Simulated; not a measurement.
# K: stress in a strained cell

Aim: deform K (equal xy, yz and zx engineering shear strains of -1 %) and compute stress, forces and field gradients with LAPW, PAW and all-electron datasets made for the crystal.

Program: an electronic-structure code. Level of theory: DFT PBEsol, scalar-relativistic. These are calculated values, not measurements.

### 1 The system as given

Symmetry: Im-3m, No. 229, cubic system. The conventional cell has a = 5.236 Å, b = 5.236 Å, c = 5.236 Å, α = 90.00°, β = 90.00°, γ = 90.00°.

As a file:

```xyz
1
Lattice="-2.6180 2.6180 2.6180 2.6180 -2.6180 2.6180 2.6180 2.6180 -2.6180" Properties=species:S:1:pos:R:3 pbc="T T T"
K     0.0000    0.0000    0.0000
```

### 2 After the deformation

Space group Im-3m before, R-3m after.

### 3 LAPW, all electrons

input.yaml

```yaml
crystal:
  lattice:
    - [-2.64418, 2.618, 2.618]
    - [2.618, -2.64418, 2.618]
    - [2.618, 2.618, -2.64418]
  atoms:
    - { symbol: K, position: [0.0, 0.0, 0.0] }
kpoints:
  mp_grid: { grid: [10, 10, 10] }
  band_path:
    path:
      - [0.0, 0.0, 0.0]
      - [0.0, 0.0, 0.5]
      - [-0.5, 0.5, 0.5]
      - [-0.7524689983, 0.2475310017, 0.2475310017]
      - [0.2475310017, 0.2475310017, 0.2475310017]
      - [0.0, 0.0, 0.0]
      - [-0.5, 0.0, 0.5]
    npoints: 5
scf:
  occupations: { method: fermi_dirac, width: 0.08 }
hamiltonian:
  xc: pbesol
  pseudopotentials: { kind: all_electron, lapw: { basis_error: 0.0005 } }
output:
  forces: true
  stress: true
  eigenvalues: true
```

Launch:

```console
$ dft run input.yaml --threads 1 --pin off --max-ram 3072MiB --backend cpu --events-out ev --progress --plain --runs-dir out
```

The log of the run, shortened:

```text
LAPW: plane waves up to 4.123 Å⁻¹, error target 5.0e-4 eV per atom; small_component_spin mean_spin; K in spheres of 2.245 Å, 9 of its electrons in bands, Dirac shells []
[...]
Pseudopotentials: kind: all_electron
Pseudopotential: K, LAPW, valence charge 9, Koelling and Harmon's equation, gaussian nucleus
Functional definition: PBEsol
[...]
Crystal: 1 atoms, lattice volume = 71.769 Å³
Basis set: ecut = 64.76464891625433 eV, 79 PW (Γ), exchange–correlation at level 2
Bands: 9, of which v1, the nominal top of the filled ones, is band 5 counted from 1 (4 counted from 0)
Symmetry: 12 space group operations
Space group: R-3m (ITA 166), of the structure as read, at distance tolerance 4.2e-5 Å
k-points: 116 of 1000
[...]
SCF iter   1: F=—  HF=-16362.879452 eV  |F-HF|=—  |Δ(HF+E_count)|=         —  Δρ=1.28e-3  dr2=2.37e-3  ethr=2.64e-5  ⟨swp⟩=4.3  Hψ=8679  notcnv=0
[...]
SCF iter   7: F=-16362.878710 eV  HF=-16362.878710 eV  |F-HF|=2.34e-9  |Δ(HF+E_count)|=   2.13e-8  Δρ=1.59e-6  dr2=2.85e-9  ethr=1.53e-9  ⟨swp⟩=2.0  Hψ=3576  notcnv=0
[...]
NSCF: frozen V_eff on 31 k-points
SCF converged after 7 iterations
Free energy (F): -16362.878710 eV
[...]
E sigma→0 (E₀):  -16362.869660 eV
Entropy (-TS):   -0.018100 eV (-18.100 meV/atom)
Fermi energy:    1.993180 eV
[...]
--- Forces (eV/Å), atoms counted from 1 ---
  atom   1  K     -0.00000000     0.00000000     0.00000000
[...]
--- Stress (GPa, compression-positive) ---
       -0.033982       0.026395       0.026395
        0.026395      -0.033982       0.026395
        0.026395       0.026395      -0.033982
  P = ⅓ Tr σ = -0.0340 GPa (-0.340 kbar)
--- Band table (eV; the first three rows and the last of 116) ---
  k-point 0: bands = ["-29.9818", "-13.4915", "-13.4915", "-13.4909", "-0.1971", "6.2612", "6.3253", "6.3253", "7.2319"]
[...]
```

It took 4.1 s on 1 thread of Arm Neoverse V2, shared host; peak memory 0.22 GiB.

In short: pressure -0.03 GPa; no gap.

### 4 PAW with frozen cores

input.yaml

```yaml
crystal:
  lattice:
    - [-2.64418, 2.618, 2.618]
    - [2.618, -2.64418, 2.618]
    - [2.618, 2.618, -2.64418]
  atoms:
    - { symbol: K, position: [0.0, 0.0, 0.0] }
kpoints:
  mp_grid: { grid: [10, 10, 10] }
scf:
  occupations: { method: fermi_dirac, width: 0.08 }
hamiltonian:
  xc: pbesol
  pseudopotentials: { kind: paw }
output:
  forces: true
  stress: true
  eigenvalues: true
  efg: { contact_densities: true }
```

Launch:

```console
$ dft run input.yaml --threads 1 --pin off --max-ram 3072MiB --backend cpu --events-out ev --progress --plain --runs-dir out
```

The log of the run, shortened:

```text
[...]
Pseudopotentials: kind: paw
Pseudopotential: K, paw, valence charge 9, recommended cutoff 420 eV (normal)
Functional definition: PBEsol
[...]
Crystal: 1 atoms, lattice volume = 71.769 Å³
Basis set: ecut = 420 eV, 1427 PW (Γ), exchange–correlation on 64×64×64 points (8 copies of the dense FFT grid, shifted against one another)
Bands: 9, of which v1, the nominal top of the filled ones, is band 5 counted from 1 (4 counted from 0)
Symmetry: 12 space group operations
Space group: R-3m (ITA 166), of the structure as read, at distance tolerance 4.2e-5 Å
k-points: 116 of 1000
[...]
SCF iter   1: F=—  HF=-1516.034898 eV  |F-HF|=—  |Δ(HF+E_count)|=         —  Δρ=1.23e-3  dr2=5.88e-4  ethr=1.77e-3  ⟨swp⟩=5.2  Hψ=7672  notcnv=0
[...]
SCF iter   6: F=-1516.034517 eV  HF=-1516.034517 eV  |F-HF|=3.13e-10  |Δ(HF+E_count)|=   9.22e-9  Δρ=6.31e-7  dr2=3.49e-10  ethr=5.39e-11  ⟨swp⟩=1.0  Hψ=3117  notcnv=0
[...]
SCF converged after 6 iterations
Free energy (F): -1516.034517 eV
[...]
E sigma→0 (E₀):  -1516.025467 eV
Entropy (-TS):   -0.018099 eV (-18.099 meV/atom)
Fermi energy:    1.809357 eV
[...]
--- Forces (eV/Å), atoms counted from 1 ---
  atom   1  K     -0.00000000     0.00000000     0.00000000
[...]
--- Stress (GPa, compression-positive) ---
       -0.034088       0.026401       0.026401
        0.026401      -0.034088       0.026401
        0.026401       0.026401      -0.034088
  P = ⅓ Tr σ = -0.0341 GPa (-0.341 kbar)
--- PAW observables at the nuclei: V_zz in 10²¹ V/m², potentials from the cell's mean, atoms counted from 1 ---
  atom   1  K  V_zz =    +0.039706   η = 0.0000   by run symmetry: allowed
            electrostatic potential = -2058.216502 V   contact ρ = 34669.501636 e/Å³
--- Band table (eV; the first three rows and the last of 116) ---
  k-point 0: bands = ["-30.1656", "-13.6765", "-13.6765", "-13.6759", "-0.3809", "6.0777", "6.1418", "6.1418", "7.0485"]
[...]
```

Wall time 3.6 s (1 thread of Arm Neoverse V2, shared host); peak memory 0.36 GiB.

This run gives: pressure -0.03 GPa; no gap; Vzz K 0.04 (η = 0.00) (10²¹ V/m²).

### 5 Datasets made for this crystal

input.yaml: that of step 4 with these lines changed.

```diff
@@ -13,3 +13,3 @@
   xc: pbesol
-  pseudopotentials: { kind: paw }
+  pseudopotentials: { kind: all_electron, datasets: crystal }
 output:
```

Launch:

```console
$ dft run input.yaml --threads 1 --pin off --max-ram 3072MiB --backend cpu --events-out ev --progress --plain --runs-dir out
```

The log of the run, shortened:

```text
[...]
Pseudopotentials: kind: all_electron
Pseudopotential: K, paw, valence charge 9, recommended cutoff 180 eV (normal), Koelling and Harmon's equation, gaussian nucleus
Functional definition: PBEsol
[...]
Crystal: 1 atoms, lattice volume = 71.769 Å³
Basis set: ecut = 180 eV, 381 PW (Γ), exchange–correlation on 40×40×40 points (8 copies of the dense FFT grid, shifted against one another)
Bands: 9, of which v1, the nominal top of the filled ones, is band 5 counted from 1 (4 counted from 0)
Symmetry: 12 space group operations
Space group: R-3m (ITA 166), of the structure as read, at distance tolerance 4.2e-5 Å
k-points: 116 of 1000
[...]
SCF iter   1: F=—  HF=-16362.887529 eV  |F-HF|=—  |Δ(HF+E_count)|=         —  Δρ=4.16e-3  dr2=2.44e-2  ethr=2.69e-4  ⟨swp⟩=7.0  Hψ=8350  notcnv=1
[...]
In the spheres:  the bands' charges fall short by 1.5e-7 e at most (sound up to 1e-3)
Fermi energy:    1.993612 eV
[...]
  The terms above E_closure are by the made datasets' own strengths, without shells solved beside the bands.
--- Forces (eV/Å), atoms counted from 1 ---
  atom   1  K      0.00000000    -0.00000000     0.00000000
[...]
--- Stress (GPa, compression-positive) ---
       -0.032853       0.026408       0.026408
        0.026408      -0.032853       0.026408
        0.026408       0.026408      -0.032853
  P = ⅓ Tr σ = -0.0329 GPa (-0.329 kbar)
--- PAW observables at the nuclei: V_zz in 10²¹ V/m², potentials from the cell's mean, atoms counted from 1 ---
  atom   1  K  V_zz =    +0.039251   η = 0.0000   by run symmetry: allowed
            electrostatic potential = -2056.795098 V   contact ρ = 34709.562947 e/Å³
--- Band table (eV; the first three rows and the last of 116) ---
  k-point 0: bands = ["-29.9819", "-13.4916", "-13.4916", "-13.4910", "-0.1967", "6.2612", "6.3253"]
[...]
```

Run time: 6.3 s. Hardware: 1 thread of Arm Neoverse V2, shared host; peak memory 0.34 GiB.

Read from it: pressure -0.03 GPa; no gap; Vzz K 0.04 (η = 0.00) (10²¹ V/m²).

### 6 Side by side

Stress (GPa, compression positive):

```csv
method,xx,yy,zz,yz,xz,xy
LAPW,-0.03,-0.03,-0.03,0.03,0.03,0.03
PAW,-0.03,-0.03,-0.03,0.03,0.03,0.03
crystal datasets,-0.03,-0.03,-0.03,0.03,0.03,0.03
```

```
          method  pressure (GPa)  Vzz K (10²¹ V/m²)  SCF cycles, all passes
            LAPW           -0.03                  –                       7
             PAW           -0.03               0.04                       6
crystal datasets           -0.03               0.04                       8
```

### 7 Outcome

```
                                 quantity                                              value
                                 pressure  LAPW -0.03, PAW -0.03, crystal datasets -0.03 GPa
largest shear or deviatoric stress (LAPW)                                           0.03 GPa
```

**Reading.** The largest part of the stress beyond the pressure is 0.03 GPa in size. No run of the undeformed cell stands beside it, so the pressure holds what the given cell had before the change. PAW: stress within 0.01 GPa of LAPW. Crystal datasets: stress within 0.01 GPa of LAPW.
